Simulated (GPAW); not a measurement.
**BiTe in GPAW: the effect of target pressure**

The system is BiTe.

```xyz
2
Lattice="2.4227 1.3988 3.3173 -2.4227 1.3988 3.3173 0.0000 -2.7975 3.3173" Properties=species:S:1:pos:R:3 pbc="T T T"
Bi    0.0000    0.0000    4.9759
Te    0.0000    0.0000    0.0000
```

The cell comes from a database or a generator and needn't be the stable form of this composition.

Alike in all runs:

| Property | Result |
| --- | --- |
| Program | GPAW 26.7.0 |
| Task | relaxation of cell and atoms |
| Functional | PBEsol |
| Potentials or basis | PAW data sets generated in the run's folder for this functional |
| Cutoff | 600 eV |
| Basis | pw |
| k mesh | 5 × 5 × 5 |
| Occupations | fermi-dirac, width 0.05 eV |
| Spin | no spin polarisation |

Each run relaxes the cell or the atoms first.

```tsv
target pressure	target pressure	relaxed volume (Å³/atom)
0 GPa	-	31.53
2 GPa	2 GPa	30.26
5 GPa	5 GPa	28.60
10 GPa	10 GPa	26.57
20 GPa	20 GPa	23.21
30 GPa	30 GPa	?
```

**Question.** What does the run with target pressure 30 GPa give?

**Answer.** Relaxed volume 21.90 Å³/atom.

Worked out: In Murnaghan's law V^(-B') rises as a straight line in P. The other rows fit best with B' = 2.0, V0 = 31.53 Å³/atom and B0 = 48 GPa, which gives 20.97 Å³/atom at 30 GPa, against the run's 21.90.

Caveats: the real-space grid changes only in steps as the cell moves; the volume moved by over 15 % at a fixed basis, so the end points are rough (some runs).

Timing: 5 timed runs behind this (PBEsol cell relaxation; inputs of 2 atoms) took 42 to 59 s of wall time each (median 47 s), on one thread of AMD EPYC 9R45 (Zen 5). The hosts were shared, so the times are rough.
